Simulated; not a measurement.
# CHBe (doublet): trial inputs and their diagnosis at distance C1–H3 = 1.182 Å

3 inputs are run for CHBe (doublet) as typed; the log has to tell whether the result can be used and what must change.

Program: an electronic-structure code, Gaussian basis. Level of theory: the settings change from run to run. These are calculated values, not measurements.

33 further runs of the same task are left out: 14 for a known fault of the program, 15 that didn't finish, 4 set aside as unsound or not needed. Runs told in other sessions of the task aren't counted.

## 1. The system

The geometry derives from a PBE0/def2-TZVP stationary point (not a proven minimum). One bond is set to the value named and the two fragments are kept rigid.

3 atoms, charge 0, spin multiplicity 2.

Atoms are counted from 1 here; the program's logs count them from 0.

Bond lengths: C1–Be2 1.624 Å, C1–H3 1.182 Å. Angles: Be2–C1–H3 180.0°.

As a file:

```
C     0.0000    0.0000    0.1474
Be    0.0000    0.0000   -1.4768
H     0.0000    0.0000    1.3294
```

## 2. Input 1

Contents of in.yaml:

```yaml
crystal:
  periodic: [false, false, false]
  atoms:
    - {symbol: C, position_ang: [0.000000, 0.000000, 0.147400]}
    - {symbol: Be, position_ang: [0.000000, 0.000000, -1.476800]}
    - {symbol: H, position_ang: [0.000000, 0.000000, 1.329400]}
basis:
  gaussian: {orbitals: 6-31G}
magnetization: {spin_polarized: false, initial_magnetization: 1}
correlation: {active_space: {ras: {orbitals: [5, 1, 14], electrons: 12, max_holes: 2, max_particles: 2}, fixed_orbitals: true}}
```

Command:

```sh
$ dft run in.yaml --threads 1 --pin off --events-out ev --progress --plain --max-ram 2393MiB
```

The program printed:

```text
Functional definition: HF
  name "HF"
  cite "Fock, Z. Phys. 61, 126 (1930) doi:10.1007/BF01340294"
  parent pbe
  exchange = exact_x
  correlation = 0
284 factors; integrals over basis functions are off by at most 2.4e-4 eV
mean field evaluation 1: about -1435.3912 eV, gradient 2.1e1 eV
mean field evaluation 2: about -1435.3917 eV, gradient 2.1e1 eV
mean field evaluation 4: about -1437.7204 eV, gradient 1.2e1 eV
mean field evaluation 8: about -1438.4935 eV, gradient 2.7e-1 eV
mean field evaluation 16: about -1437.7337 eV, gradient 6.8e-1 eV
mean field evaluation 32: about -1437.7493 eV, gradient 2.9e-1 eV
mean field evaluation 64: about -1437.6992 eV, gradient 9.2e-1 eV
mean field evaluation 96: about -1437.7407 eV, gradient 1.9e-1 eV
mean field -1438.49407669 eV, -52.8636822721 hartree, gradient 4.1e-6 eV, S^2 0.750000; 8 other end points of the search recorded, 0 dependent functions left out
reference -1438.49407669 eV, -52.8636822721 hartree; 6, 5 occupied and 14, 15 virtual orbitals, 284 factors
Error: 12 electrons in 20 orbitals form no window around the highest filled level of the reference
```

Run time: 0.27 s. Hardware: 1 thread of AMD EPYC 7B13, shared host.

Diagnosis: The run stopped with an error. The electron count of the restricted space is wrong. Cure: count the correlated electrons again.

## 3. Input 2

Contents of in.yaml:

```yaml
crystal:
  periodic: [false, false, false]
  atoms:
    - {symbol: C, position_ang: [0.050000, 0.300000, -1.426800]}
    - {symbol: Be, position_ang: [0.000000, 0.000000, -1.476800]}
    - {symbol: H, position_ang: [0.000000, 0.000000, 1.329400]}
basis:
  gaussian: {orbitals: STO-3G}
magnetization: {spin_polarized: false, initial_magnetization: 1}
correlation: {active_space: {ras: {orbitals: [3, 1, 5], electrons: 7, max_holes: 3, max_particles: 3}, fixed_orbitals: true}}
accuracy: high
```

The command is unchanged.

The program printed:

```text
Functional definition: HF
  name "HF"
  cite "Fock, Z. Phys. 61, 126 (1930) doi:10.1007/BF01340294"
  parent pbe
  exchange = exact_x
  correlation = 0
168 factors; integrals over basis functions are off by at most 1.2e-8 eV
mean field evaluation 1: about -1103.8174 eV, gradient 2.1e1 eV
mean field evaluation 2: about -1103.9266 eV, gradient 2.1e1 eV
mean field evaluation 4: about -1107.0838 eV, gradient 5.2e-1 eV
mean field evaluation 8: about -1107.0841 eV, gradient 2.6e-4 eV
mean field -1107.08407596 eV, -40.6845893830 hartree, gradient 2.3e-8 eV, S^2 0.750000; 0 other end points of the search recorded, 0 dependent functions left out
reference -1107.08407596 eV, -40.6845893830 hartree; 6, 5 occupied and 5, 6 virtual orbitals, 168 factors
state -1108.12243432 eV, -40.7227483489 hartree
Total energy: -1108.12243432 eV, -40.7227483489 hartree
```

Wall time 0.24 s (1 thread of AMD EPYC 7B13, shared host).

What is wrong: The run converged, which proves nothing about the input. One atom lies on top of another. The shortest distance is 0.31 Å, against 1.18 Å in the geometry of step 1. Its energy belongs to another geometry. To mend it, restore its position.

## 4. Input 3

Contents of in.yaml:

```yaml
crystal:
  periodic: [false, false, false]
  atoms:
    - {symbol: C, position_ang: [0.000000, 0.050000, -1.476800]}
    - {symbol: Be, position_ang: [0.000000, 0.000000, -1.476800]}
    - {symbol: H, position_ang: [0.000000, 0.000000, 1.329400]}
basis:
  gaussian: {orbitals: 6-31G}
magnetization: {spin_polarized: false, initial_magnetization: 1}
correlation: {method: mp2, electrons: all}
output: {forces: true}
```

Launched as before.

The program printed, shortened:

```text
Functional definition: HF
  name "HF"
  cite "Fock, Z. Phys. 61, 126 (1930) doi:10.1007/BF01340294"
  parent pbe
[...]
282 factors; integrals over basis functions are off by at most 1.6e-4 eV
[...]
a density is far from that of the atoms, so the factors are made again for it
307 factors; integrals over basis functions are off by at most 9.7e-5 eV
[...]
mean field 3929.40494472 eV, 144.4029682723 hartree, gradient 1.7e-6 eV, S^2 0.750000; 2 other end points of the search recorded, 0 dependent functions left out
[...]
reference 3929.40494472 eV, 144.4029682723 hartree; 6, 5 occupied and 14, 15 virtual orbitals, 307 factors
second order -1.02380131 eV of doubles, -0.00001940 eV of singles
[...]
Total energy: 3928.38112401 eV, 144.3653435551 hartree
Atom 0 at     0.000000     0.050000    -1.476800 Å, force     0.000000 131868.761790    -5.181265 eV/Å
Atom 1 at     0.000000     0.000000    -1.476800 Å, force    -0.000000 -131868.669472     4.885547 eV/Å
Atom 2 at     0.000000     0.000000     1.329400 Å, force     0.000000    -0.092318     0.295719 eV/Å
Dipole moment:    -0.000000    -0.564712     0.002413 e Å
```

Wall time 0.3 s (1 thread of AMD EPYC 7B13, shared host).

What is wrong: The run converged, which proves nothing about the input. One atom lies on top of another. The shortest distance is 0.05 Å, against 1.18 Å in the geometry of step 1. Its energy belongs to another geometry. To mend it, restore its position.

## 5. How the runs ended

```tsv
input	level	ended	cause	time
1	CISD/6-31G	stopped by an error	the electron count of the restricted space is wrong	0.27 s
2	CISDT/STO-3G	converged	one atom lies on top of another	0.24 s
3	MP2 on ROHF/6-31G	converged	one atom lies on top of another	0.3 s
```

1 stopped by an error, 2 converged. The input that converges on a wrong geometry or spin is the dangerous one: no error points at it, so geometry and ⟨S²⟩ have to be checked.
